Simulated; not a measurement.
# H₇MgNSi₂: one molecule under many settings

Aim: run H₇MgNSi₂ under a spread of inputs, and see what each costs and gives.

Method: the settings change from run to run; program: unnamed code, Gaussian basis.

## 1. The relaxed structure

An earlier PBE0-D4 in a triple-zeta def2 set relaxation fixed the geometry.

SMILES `[MgH][N]([SiH3])[SiH3]`, 11 atoms, charge 0, spin multiplicity 1.

Atoms are counted from 1 here; the program's logs count them from 0.

Bond lengths: Mg1–N2 1.928 Å, Mg1–H5 1.688 Å, N2–Si3 1.708 Å, N2–Si4 1.708 Å, Si3–H6 1.501 Å, Si3–H7 1.492 Å, Si3–H8 1.492 Å, Si4–H9 1.492 Å, Si4–H10 1.501 Å, Si4–H11 1.492 Å. Angles: N2–Mg1–H5 180.0°, Mg1–N2–Si3 116.8°, Mg1–N2–Si4 116.7°, Si3–N2–Si4 126.5°, N2–Si3–H6 107.0°, N2–Si3–H7 113.8°, N2–Si3–H8 113.8°, H6–Si3–H7 107.3°, H6–Si3–H8 107.3°, H7–Si3–H8 107.3°, N2–Si4–H9 113.8°, N2–Si4–H10 107.0°, N2–Si4–H11 113.8°, H9–Si4–H10 107.3°, H9–Si4–H11 107.2°, H10–Si4–H11 107.3°.

As a file:

```mol
H7MgNSi2
  3D, bonds by distance, orders not assigned

 11 10  0  0  0  0  0  0  0  0999 V2000
   -0.5125    2.0034   -0.2900 Mg  0  0
   -0.0358    0.1552   -0.0210 N   0  0
    0.3431   -0.3179    1.5759 Si  0  0
   -0.0335   -0.8468   -1.4043 Si  0  0
   -0.9301    3.6224   -0.5253 H   0  0
    0.2041    0.9022    2.4395 H   0  0
    1.7378   -0.8207    1.7396 H   0  0
   -0.5706   -1.3596    2.1279 H   0  0
   -1.0078   -1.9739   -1.3328 H   0  0
   -0.4298    0.0134   -2.5691 H   0  0
    1.3006   -1.4346   -1.7196 H   0  0
  1  2  8  0
  2  3  8  0
  2  4  8  0
  1  5  8  0
  3  6  8  0
  3  7  8  0
  3  8  8  0
  4  9  8  0
  4 10  8  0
  4 11  8  0
M  END
```

## 2. B97M-V/def2-TZVPD

Options: coordinates scaled by 1.25.

Input file in.yaml:

```yaml
crystal:
  periodic: [false, false, false]
  atoms:
    - {symbol: Mg, position_ang: [-0.640684, 2.504233, -0.362506]}
    - {symbol: N, position_ang: [-0.044697, 0.193956, -0.026279]}
    - {symbol: Si, position_ang: [0.428913, -0.397313, 1.969834]}
    - {symbol: Si, position_ang: [-0.041919, -1.058448, -1.755366]}
    - {symbol: H, position_ang: [-1.162563, 4.528009, -0.656597]}
    - {symbol: H, position_ang: [0.255125, 1.127690, 3.049325]}
    - {symbol: H, position_ang: [2.172241, -1.025919, 2.174531]}
    - {symbol: H, position_ang: [-0.713207, -1.699501, 2.659840]}
    - {symbol: H, position_ang: [-1.259733, -2.467397, -1.665960]}
    - {symbol: H, position_ang: [-0.537292, 0.016690, -3.211429]}
    - {symbol: H, position_ang: [1.625691, -1.793250, -2.149519]}
basis:
  gaussian: {orbitals: def2-TZVPD}
hamiltonian: {xc: {name: B97M-V}}
output: {forces: true}
```

On the command line:

```bash
dft run in.yaml --threads 4 --pin off --events-out ev --progress --plain --max-ram 10444MiB
```

The program printed (excerpt; [...] marks lines left out):

```text
Functional definition: B97M-V
  name "B97M-V"
  cite "Mardirossian & Head-Gordon, J. Chem. Phys. 142, 074111 (2015) doi:10.1063/1.4907719"
  cite "Becke, J. Chem. Phys. 107, 8554 (1997) doi:10.1063/1.475007"
  cite "Vydrov & Van Voorhis, J. Chem. Phys. 133, 244103 (2010) doi:10.1063/1.3521275"
  # Of w^i u^j: cxij and so on, Table III.
[...]
  gx(w, u) = cx00 + cx01*u + cx02*u^2 + (cx10 + cx11*u)*w
  gss(w, u) = css00 + css02*u^2 + css10*w + (css32*w^3 + css42*w^4)*u^2
  gos(w, u) = cos00 + cos01*u + cos03*u^3 + cos10*w + cos32*w^3*u^2
[...]
      + integral(e_c_pw_mod_opposite_spin*gos(b97_w_opposite, b97_u_opposite)) + vv10(b, c)
1394 factors; their error is unknown
[...]
mean field -22792.19954369 eV, -837.5978841227 hartree, gradient 1.7e-5 eV, S^2 0.000000; 0 other end points of the search recorded, 0 dependent functions left out
[...]
reference -22792.19965823 eV, -837.5978883321 hartree; 27, 27 occupied and 194, 194 virtual orbitals, 1394 factors
Total energy: -22792.19965823 eV, -837.5978883321 hartree
Atom 0 at    -0.640684     2.504233    -0.362506 Å, force     0.151537    -0.585775     0.085730 eV/Å
Atom 1 at    -0.044697     0.193956    -0.026279 Å, force     0.194550    -0.750920     0.106671 eV/Å
Atom 2 at     0.428913    -0.397313     1.969834 Å, force    -0.240870     0.162844    -1.222700 eV/Å
Atom 3 at    -0.041919    -1.058448    -1.755366 Å, force     0.052346     0.576973     1.116319 eV/Å
Atom 4 at    -1.162563     4.528009    -0.656597 Å, force     0.508226    -1.971047     0.286396 eV/Å
Atom 5 at     0.255125     1.127690     3.049325 Å, force     0.220205    -2.224512    -1.768196 eV/Å
Atom 6 at     2.172241    -1.025919     2.174531 Å, force    -2.672392     0.973918    -0.329153 eV/Å
Atom 7 at    -0.713207    -1.699501     2.659840 Å, force     1.741202     2.004816    -1.071355 eV/Å
Atom 8 at    -1.259733    -2.467397    -1.665960 Å, force     1.860424     2.172871    -0.125301 eV/Å
Atom 9 at    -0.537292     0.016690    -3.211429 Å, force     0.737707    -1.500923     2.307446 eV/Å
Atom 10 at     1.625691    -1.793250    -2.149519 Å, force    -2.552936     1.141755     0.614143 eV/Å
Dipole moment:    -0.079100     0.305623    -0.044434 e Å
```

It took 13 s on 4 threads of Arm Neoverse V1, shared host.

Largest force 2.863 eV/Å, dipole 1.53 D.

## 3. CCSD(T)/def2-SVPD

Set apart from the defaults: multiplicity 3, restricted open-shell orbitals, atoms shaken by 0.15 Å.

Input file in.yaml:

```yaml
crystal:
  periodic: [false, false, false]
  atoms:
    - {symbol: Mg, position_ang: [-0.604259, 1.969762, -0.500514]}
    - {symbol: N, position_ang: [-0.077901, 0.175360, 0.159248]}
    - {symbol: Si, position_ang: [0.167031, -0.253385, 1.594325]}
    - {symbol: Si, position_ang: [-0.069735, -1.010471, -1.707479]}
    - {symbol: H, position_ang: [-0.757180, 3.763837, -0.524563]}
    - {symbol: H, position_ang: [0.230666, 0.903766, 2.324301]}
    - {symbol: H, position_ang: [1.982062, -0.905685, 1.441524]}
    - {symbol: H, position_ang: [-0.525522, -1.134904, 2.251646]}
    - {symbol: H, position_ang: [-1.010912, -1.910372, -1.236132]}
    - {symbol: H, position_ang: [-0.339534, -0.083539, -2.498406]}
    - {symbol: H, position_ang: [1.366529, -1.483496, -1.669718]}
basis:
  gaussian: {orbitals: def2-SVPD}
magnetization: {spin_polarized: false, initial_magnetization: 2}
hamiltonian: {xc: {name: HF}}
correlation: {method: ccsd_t}
```

Launched as before.

The program printed (excerpt; [...] marks lines left out):

```text
Functional definition: HF
  name "HF"
  cite "Fock, Z. Phys. 61, 126 (1930) doi:10.1007/BF01340294"
  parent pbe
[...]
1362 factors; integrals over basis functions are off by at most 9.4e-4 eV
[...]
mean field -22733.66370502 eV, -835.4467317289 hartree, gradient 2.7e-6 eV, S^2 2.000000; 14 other end points of the search recorded, 0 dependent functions left out
[...]
determinant -22733.66370502 eV, -835.4467317289 hartree, with singles and doubles -22747.15953136 eV, -835.9426941989 hartree
determinant -22732.70961503 eV, -835.4116695683 hartree, with singles and doubles -22745.94265262 eV, -835.8979747301 hartree
determinant -22731.81702237 eV, -835.3788673930 hartree, with singles and doubles -22745.96340586 eV, -835.8987373975 hartree
12 core orbitals not correlated: weight in the atoms' cores, before any rotation towards them, 1.000 or more for the frozen orbitals, at most 0.000 for the correlated occupied ones
reference -22733.66370502 eV, -835.4467317289 hartree; 16, 14 occupied and 117, 119 virtual orbitals, 1362 factors
second order -11.29278858 eV of doubles, -0.11385007 eV of singles
cycle   1  -13.42637329 eV  change   -4.3e-1 eV  update   3.8e-2
[...]
cycle  17  -13.49103039 eV  change   -1.8e-5 eV  update   2.0e-5
perturbative correction -0.46234366 eV, -0.0169908161 hartree
Total energy: -22747.61707907 eV, -835.9595087672 hartree
```

It took 2 min on 4 threads of Arm Neoverse V1, shared host; peak memory 2.6 GiB.


## 4. B2GP-PLYP/STO-3G

Set apart from the defaults: relativity set to none.

Input file in.yaml:

```yaml
crystal:
  periodic: [false, false, false]
  atoms:
    - {symbol: Mg, position_ang: [-0.512547, 2.003387, -0.290005]}
    - {symbol: N, position_ang: [-0.035758, 0.155164, -0.021023]}
    - {symbol: Si, position_ang: [0.343130, -0.317850, 1.575867]}
    - {symbol: Si, position_ang: [-0.033535, -0.846758, -1.404293]}
    - {symbol: H, position_ang: [-0.930051, 3.622407, -0.525278]}
    - {symbol: H, position_ang: [0.204100, 0.902152, 2.439460]}
    - {symbol: H, position_ang: [1.737793, -0.820735, 1.739624]}
    - {symbol: H, position_ang: [-0.570566, -1.359601, 2.127872]}
    - {symbol: H, position_ang: [-1.007786, -1.973918, -1.332768]}
    - {symbol: H, position_ang: [-0.429834, 0.013352, -2.569143]}
    - {symbol: H, position_ang: [1.300553, -1.434600, -1.719615]}
basis:
  gaussian: {orbitals: STO-3G}
hamiltonian: {xc: {name: B2GP-PLYP}, pseudopotentials: {relativity: none}}
output: {forces: true}
```

The command is unchanged.

The program printed (excerpt; [...] marks lines left out):

```text
Functional definition: B2GP-PLYP
  name "B2GP-PLYP"
  cite "Karton, Tarnopolsky, Lamère, Schatz & Martin, J. Phys. Chem. A 112, 12868 (2008) doi:10.1021/jp801805p"
  cite "Becke, Phys. Rev. A 38, 3098 (1988) doi:10.1103/PhysRevA.38.3098"
  cite "Lee, Yang & Parr, Phys. Rev. B 37, 785 (1988) doi:10.1103/PhysRevB.37.785"
[...]
439 factors; integrals over basis functions are off by at most 2.5e-4 eV
[...]
mean field -22513.87168362 eV, -827.3695239229 hartree, gradient 8.1e-6 eV, S^2 0.000000; 0 other end points of the search recorded, 0 dependent functions left out
12 core orbitals not correlated: weight in the atoms' cores, before any rotation towards them, 0.999 or more for the frozen orbitals, at most 0.000 for the correlated occupied ones
reference -22513.87178322 eV, -827.3695275828 hartree; 15, 15 occupied and 12, 12 virtual orbitals, 439 factors
[...]
Atom 1 at    -0.035758     0.155164    -0.021023 Å, force    -0.679972     2.634433    -0.382861 eV/Å
Atom 2 at     0.343130    -0.317850     1.575867 Å, force     0.282637    -0.190627     1.397697 eV/Å
Atom 3 at    -0.033535    -0.846758    -1.404293 Å, force    -0.058338    -0.666590    -1.274355 eV/Å
Atom 4 at    -0.930051     3.622407    -0.525278 Å, force     0.583347    -2.262479     0.328571 eV/Å
Atom 5 at     0.204100     0.902152     2.439460 Å, force     0.150376    -1.171782    -0.719904 eV/Å
Atom 6 at     1.737793    -0.820735     1.739624 Å, force    -1.062683     0.310314    -0.030265 eV/Å
Atom 7 at    -0.570566    -1.359601     2.127872 Å, force     0.756301     0.736192    -0.335662 eV/Å
Atom 8 at    -1.007786    -1.973918    -1.332768 Å, force     0.782443     0.773105    -0.126458 eV/Å
Atom 9 at    -0.429834     0.013352    -2.569143 Å, force     0.372475    -0.864596     1.014962 eV/Å
Atom 10 at     1.300553    -1.434600    -1.719615 Å, force    -1.035850     0.348460     0.177954 eV/Å
Dipole moment:    -0.058243     0.224926    -0.032807 e Å
```

Wall time 1.4 s (4 threads of Arm Neoverse V1, shared host).

Largest force 2.748 eV/Å, dipole 1.13 D.

## 5. RPA/def2-mTZVPP

This run has density fitting with def2-universal-jkfit.

Changes to in.yaml since step 4:

```diff
@@ -15,4 +15,4 @@
 basis:
-  gaussian: {orbitals: STO-3G}
-hamiltonian: {xc: {name: B2GP-PLYP}, pseudopotentials: {relativity: none}}
-output: {forces: true}
+  gaussian: {orbitals: def2-mTZVPP, fitting: {mean_field: def2-universal-jkfit}}
+hamiltonian: {xc: {name: PBE}}
+correlation: {method: rpa}
```

The command is unchanged.

The program printed (excerpt; [...] marks lines left out):

```text
Functional definition: PBE
  name "PBE"
  cite "Perdew, Burke & Ernzerhof, Phys. Rev. Lett. 77, 3865 (1996) doi:10.1103/PhysRevLett.77.3865"
  parent pbe
[...]
571 factors; integrals over basis functions are off by at most 4.2e-1 eV
[...]
mean field -22791.52805144 eV, -837.5732072379 hartree, gradient 4.1e-6 eV, S^2 0.000000; 0 other end points of the search recorded, 0 dependent functions left out
12 core orbitals not correlated: weight in the atoms' cores, before any rotation towards them, 1.000 or more for the frozen orbitals, at most 0.000 for the correlated occupied ones
reference -22749.39924841 eV, -836.0250022826 hartree; 15, 15 occupied and 100, 100 virtual orbitals, 571 factors
Total energy: -22773.96934951 eV, -836.9279368437 hartree
```

Wall time 1.5 s (4 threads of Arm Neoverse V1, shared host).

## 6. LC-wPBE/def2-SVPD

Set apart from the defaults: atoms shaken by 0.15 Å, finite nuclei.

Input file in.yaml:

```yaml
crystal:
  periodic: [false, false, false]
  atoms:
    - {symbol: Mg, position_ang: [-0.498637, 1.960850, -0.222202]}
    - {symbol: N, position_ang: [-0.138798, 0.222691, 0.237714]}
    - {symbol: Si, position_ang: [0.225244, -0.331584, 1.751261]}
    - {symbol: Si, position_ang: [0.214014, -1.130162, -1.691829]}
    - {symbol: H, position_ang: [-0.931372, 3.639251, -0.772814]}
    - {symbol: H, position_ang: [0.078027, 0.895853, 2.372787]}
    - {symbol: H, position_ang: [1.453093, -1.083669, 1.756240]}
    - {symbol: H, position_ang: [-0.535149, -1.322547, 1.957355]}
    - {symbol: H, position_ang: [-1.139948, -2.239006, -1.562428]}
    - {symbol: H, position_ang: [-0.452752, 0.019448, -2.566138]}
    - {symbol: H, position_ang: [1.341979, -1.446084, -1.437217]}
basis:
  gaussian: {orbitals: def2-SVPD, nuclear_model: gaussian}
hamiltonian: {xc: {name: LC-wPBE}}
output: {forces: true}
```

Launched as before.

The program printed (excerpt; [...] marks lines left out):

```text
Functional definition: LC-wPBE
  name "LC-wPBE"
  cite "Vydrov & Scuseria, J. Chem. Phys. 125, 234109 (2006) doi:10.1063/1.2409292"
  cite "Heyd & Scuseria, J. Chem. Phys. 120, 7274 (2004) doi:10.1063/1.1668634"
  cite "Ernzerhof & Perdew, J. Chem. Phys. 109, 3313 (1998) doi:10.1063/1.476928"
  cite "Perdew, Burke & Ernzerhof, Phys. Rev. Lett. 77, 3865 (1996) doi:10.1103/PhysRevLett.77.3865"
  parent pbe
[...]
1287 factors; their error is unknown
713 factors; integrals over basis functions are off by at most 3.1e-5 eV
[...]
mean field -22782.89717118 eV, -837.2560282386 hartree, gradient 2.8e-5 eV, S^2 0.000000; 0 other end points of the search recorded, 0 dependent functions left out
[...]
reference -22782.89717119 eV, -837.2560282390 hartree; 27, 27 occupied and 118, 118 virtual orbitals, 1287 factors
Total energy: -22782.89717119 eV, -837.2560282390 hartree
[...]
Atom 1 at    -0.138798     0.222691     0.237714 Å, force     0.557515    -2.119905    -5.483746 eV/Å
Atom 2 at     0.225244    -0.331584     1.751261 Å, force     3.311720     2.003471    -2.463726 eV/Å
Atom 3 at     0.214014    -1.130162    -1.691829 Å, force   -14.414105     4.952504     2.075431 eV/Å
Atom 4 at    -0.931372     3.639251    -0.772814 Å, force     0.251581    -0.854537     0.296408 eV/Å
Atom 5 at     0.078027     0.895853     2.372787 Å, force     0.025925     1.835579     2.419382 eV/Å
Atom 6 at     1.453093    -1.083669     1.756240 Å, force     1.696160    -0.055758     0.580997 eV/Å
Atom 7 at    -0.535149    -1.322547     1.957355 Å, force    -4.610067    -5.047122     2.263176 eV/Å
Atom 8 at    -1.139948    -2.239006    -1.562428 Å, force     2.703360     1.484246    -0.351305 eV/Å
Atom 9 at    -0.452752     0.019448    -2.566138 Å, force     1.432143    -1.313669     0.194770 eV/Å
Atom 10 at     1.341979    -1.446084    -1.437217 Å, force     9.615707    -2.848007     1.235416 eV/Å
Dipole moment:     0.255150    -0.397172    -0.458962 e Å
```

Run time: 2.4 s. Hardware: 4 threads of Arm Neoverse V1, shared host.

Largest force 15.382 eV/Å, dipole 3.16 D.

## 7. r2SCAN0/6-31G*

Set apart from the defaults: atoms shaken by 0.15 Å.

Input file in.yaml:

```yaml
crystal:
  periodic: [false, false, false]
  atoms:
    - {symbol: Mg, position_ang: [-0.564884, 1.993116, -0.322110]}
    - {symbol: N, position_ang: [-0.108825, -0.055717, -0.029791]}
    - {symbol: Si, position_ang: [0.298119, -0.425048, 1.452418]}
    - {symbol: Si, position_ang: [-0.096305, -0.948299, -1.511737]}
    - {symbol: H, position_ang: [-1.064992, 3.459696, -0.717694]}
    - {symbol: H, position_ang: [0.230422, 0.904392, 2.538438]}
    - {symbol: H, position_ang: [1.653609, -1.018455, 1.593329]}
    - {symbol: H, position_ang: [-0.703371, -1.209732, 1.866617]}
    - {symbol: H, position_ang: [-1.184218, -1.775609, -1.534012]}
    - {symbol: H, position_ang: [-0.372567, 0.051036, -2.513655]}
    - {symbol: H, position_ang: [1.084988, -1.246397, -1.895596]}
basis:
  gaussian: {orbitals: "6-31G*"}
hamiltonian: {xc: {name: r2SCAN0}}
```

Same command.

The program printed (excerpt; [...] marks lines left out):

```text
Functional definition: r2SCAN0
  name "r2SCAN0"
  cite "Bursch, Neugebauer, Ehlert & Grimme, J. Chem. Phys. 156, 134105 (2022) doi:10.1063/5.0086040"
  cite "Furness, Kaplan, Ning, Perdew & Sun, J. Phys. Chem. Lett. 11, 8208 (2020) doi:10.1021/acs.jpclett.0c02405"
  cite "Furness, Kaplan, Ning, Perdew & Sun, J. Phys. Chem. Lett. 11, 9248 (2020) doi:10.1021/acs.jpclett.0c03077"
  parent r2scan
[...]
827 factors; integrals over basis functions are off by at most 8.8e-4 eV
[...]
mean field -22797.55588732 eV, -837.7947261205 hartree, gradient 7.9e-5 eV, S^2 0.000000; 0 other end points of the search recorded, 0 dependent functions left out
reference -22797.55590199 eV, -837.7947266598 hartree; 27, 27 occupied and 59, 59 virtual orbitals, 827 factors
Total energy: -22797.55590199 eV, -837.7947266598 hartree
```

It took 2 s on 4 threads of Arm Neoverse V1, shared host.

## 8. PBE0-DH/aug-pcseg-2

Set apart from the defaults: finite nuclei.

Input file in.yaml:

```yaml
crystal:
  periodic: [false, false, false]
  atoms:
    - {symbol: Mg, position_ang: [-0.512547, 2.003387, -0.290005]}
    - {symbol: N, position_ang: [-0.035758, 0.155164, -0.021023]}
    - {symbol: Si, position_ang: [0.343130, -0.317850, 1.575867]}
    - {symbol: Si, position_ang: [-0.033535, -0.846758, -1.404293]}
    - {symbol: H, position_ang: [-0.930051, 3.622407, -0.525278]}
    - {symbol: H, position_ang: [0.204100, 0.902152, 2.439460]}
    - {symbol: H, position_ang: [1.737793, -0.820735, 1.739624]}
    - {symbol: H, position_ang: [-0.570566, -1.359601, 2.127872]}
    - {symbol: H, position_ang: [-1.007786, -1.973918, -1.332768]}
    - {symbol: H, position_ang: [-0.429834, 0.013352, -2.569143]}
    - {symbol: H, position_ang: [1.300553, -1.434600, -1.719615]}
basis:
  gaussian: {orbitals: aug-pcseg-2, nuclear_model: gaussian}
hamiltonian: {xc: {name: PBE0-DH}}
```

Launched as before.

The program printed (excerpt; [...] marks lines left out):

```text
Functional definition: PBE0-DH
  name "PBE0-DH"
  cite "Brémond & Adamo, J. Chem. Phys. 135, 024106 (2011) doi:10.1063/1.3604569"
  cite "Perdew, Burke & Ernzerhof, Phys. Rev. Lett. 77, 3865 (1996) doi:10.1103/PhysRevLett.77.3865"
[...]
2095 factors; integrals over basis functions are off by at most 1.1e-3 eV
[...]
mean field -22791.00610442 eV, -837.5540260386 hartree, gradient 7.2e-6 eV, S^2 0.000000; 0 other end points of the search recorded, 0 dependent functions left out
12 core orbitals not correlated: weight in the atoms' cores, before any rotation towards them, 1.000 or more for the frozen orbitals, at most 0.000 for the correlated occupied ones
reference -22791.00614527 eV, -837.5540275398 hartree; 15, 15 occupied and 308, 308 virtual orbitals, 2095 factors
second order -18.05023432 eV of doubles, -0.00000000 eV of singles
Total energy: -22793.26242456 eV, -837.6369442744 hartree
```

Wall time 12 s (4 threads of Arm Neoverse V1, shared host); peak memory 1.5 GiB.

## 9. HSE06/aug-cc-pVTZ

This run has coordinates scaled by 1.12, D4 dispersion.

Input file in.yaml:

```yaml
crystal:
  periodic: [false, false, false]
  atoms:
    - {symbol: Mg, position_ang: [-0.574053, 2.243793, -0.324806]}
    - {symbol: N, position_ang: [-0.040048, 0.173784, -0.023546]}
    - {symbol: Si, position_ang: [0.384306, -0.355992, 1.764971]}
    - {symbol: Si, position_ang: [-0.037560, -0.948369, -1.572808]}
    - {symbol: H, position_ang: [-1.041657, 4.057096, -0.588311]}
    - {symbol: H, position_ang: [0.228592, 1.010411, 2.732195]}
    - {symbol: H, position_ang: [1.946328, -0.919224, 1.948379]}
    - {symbol: H, position_ang: [-0.639034, -1.522753, 2.383217]}
    - {symbol: H, position_ang: [-1.128720, -2.210788, -1.492700]}
    - {symbol: H, position_ang: [-0.481414, 0.014954, -2.877440]}
    - {symbol: H, position_ang: [1.456619, -1.606752, -1.925969]}
basis:
  gaussian: {orbitals: aug-cc-pVTZ}
hamiltonian: {xc: {name: HSE06}, dispersion: d4}
```

The command is unchanged.

The program printed (excerpt; [...] marks lines left out):

```text
Functional definition: HSE06
  name "HSE06"
  cite "Heyd, Scuseria & Ernzerhof, J. Chem. Phys. 118, 8207 (2003) doi:10.1063/1.1564060"
  cite "Krukau, Vydrov, Izmaylov & Scuseria, J. Chem. Phys. 125, 224106 (2006) doi:10.1063/1.2404663"
  cite "Heyd & Scuseria, J. Chem. Phys. 120, 7274 (2004) doi:10.1063/1.1668634"
  cite "Ernzerhof & Perdew, J. Chem. Phys. 109, 3313 (1998) doi:10.1063/1.476928"
  cite "Perdew, Burke & Ernzerhof, Phys. Rev. Lett. 77, 3865 (1996) doi:10.1103/PhysRevLett.77.3865"
  parent pbe
[...]
  # The whole range is PBE's own exchange, as in plane waves. The composition of these papers is wPBEh.
[...]
1720 factors; their error is unknown
158 factors; integrals over basis functions are off by at most 1.3e-5 eV
[...]
mean field -22791.56678173 eV, -837.5746305498 hartree, gradient 5.0e-5 eV, S^2 0.000000; 0 other end points of the search recorded, 0 dependent functions left out
reference -22791.56688122 eV, -837.5746342061 hartree; 27, 27 occupied and 330, 330 virtual orbitals, 1720 factors
Total energy: -22791.79706460 eV, -837.5830932893 hartree
```

It took 7 s on 4 threads of Arm Neoverse V1, shared host; peak memory 1.1 GiB.

## 10. All runs side by side

```
              level  charge  multiplicity  geometry  functions  energy (eV)   time
  B97M-V/def2-TZVPD       0             1    scaled        221   -22792.200   13 s
  CCSD(T)/def2-SVPD       0             3    shaken        145   -22747.617  2 min
   B2GP-PLYP/STO-3G       0             1   relaxed         39   -22515.908  1.4 s
    RPA/def2-mTZVPP       0             1   relaxed        127   -22773.969  1.5 s
  LC-wPBE/def2-SVPD       0             1    shaken        145   -22782.897  2.4 s
     r2SCAN0/6-31G*       0             1    shaken         86   -22797.556    2 s
PBE0-DH/aug-pcseg-2       0             1   relaxed        335   -22793.262   12 s
  HSE06/aug-cc-pVTZ       0             1    scaled        357   -22791.797    7 s
```

## 11. Outcome

| quantity | value |
| --- | --- |
| runs | 8 |
| quickest | B2GP-PLYP/STO-3G, 1.4 s |
| slowest | CCSD(T)/def2-SVPD, 2 min |
| spread of total energies, same state and geometry | 277.4 eV |

In words: CCSD(T)/def2-SVPD took 84 times as long as B2GP-PLYP/STO-3G. The jobs differ in tasks and options as well as level. The totals spread over 277 eV; they can't be compared across methods or bases. At the PBE0-D4/def2-TZVP geometry and in the same state, runs without warnings or point charges leave forces up to 2.75 eV/Å (B2GP-PLYP/STO-3G), against 15.4 eV/Å where the atoms were moved.
